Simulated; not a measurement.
GdO:

```
Gd O
1.0
     0.00000    2.70000    2.70000
     2.70000    0.00000    2.70000
     2.70000    2.70000    0.00000
Gd O
1 1
Direct
  0.00000 0.00000 0.00000
  0.75000 0.75000 0.75000
```

Base run:

- Program: an electronic-structure code
- Functional: PBEsol
- Potentials or basis: built-in PAW
- Cutoff: 420 eV (not typed: the program's choice for these potentials)
- k mesh: 9 × 9 × 9
- Occupations: fermi-dirac, width 0.05 eV
- Spin: collinear spin, ferromagnetic start
- Starting moments: [7.0, 0.0] μB
- Hubbard terms: Gd f U = 4 eV

Its results: band gap on the k mesh none (metal or under the smearing width); pressure -4.2 GPa; net moment 7.88 μB per cell; site moments Gd +7.00; O +0.01 μB.

The run is repeated on the same cell with these changes: hubbard terms from Gd f U = 4 eV to none; hubbard projectors from ortho-atomic (the default) to none. What comes out?

Band gap on the k mesh none (metal or under the smearing width); pressure -4.5 GPa; net moment 7.51 μB per cell; site moments Gd +6.82; O -0.02 μB.

Caveats: spin-orbit coupling is left out, which moves the levels of the heavy elements; a cell with one magnetic atom can't hold antiferromagnetic order, which such compounds often take; the PAW data sets come from PBE, with cores solved anew for the run's functional, which leaves a small shift of forces and pressure; the magnetic or orbital state may not be the lowest (some runs); without U or exact exchange the f levels are misplaced, which can close gaps and shift moments and volumes (some runs).

Cost: of two timed runs behind this (inputs of 2 atoms), the shorter needed 9.9 s of wall time and the longer 10 s, on 2 threads of AMD EPYC 7R43 (Zen 3). Among them: PBEsol band structure, 10 s. Launch command: `dft run input.yaml --threads 2 --pin off --max-ram 5632MiB --backend cpu --events-out ev --progress --plain --runs-dir out`. The hosts were shared with other jobs. The program was a development build.
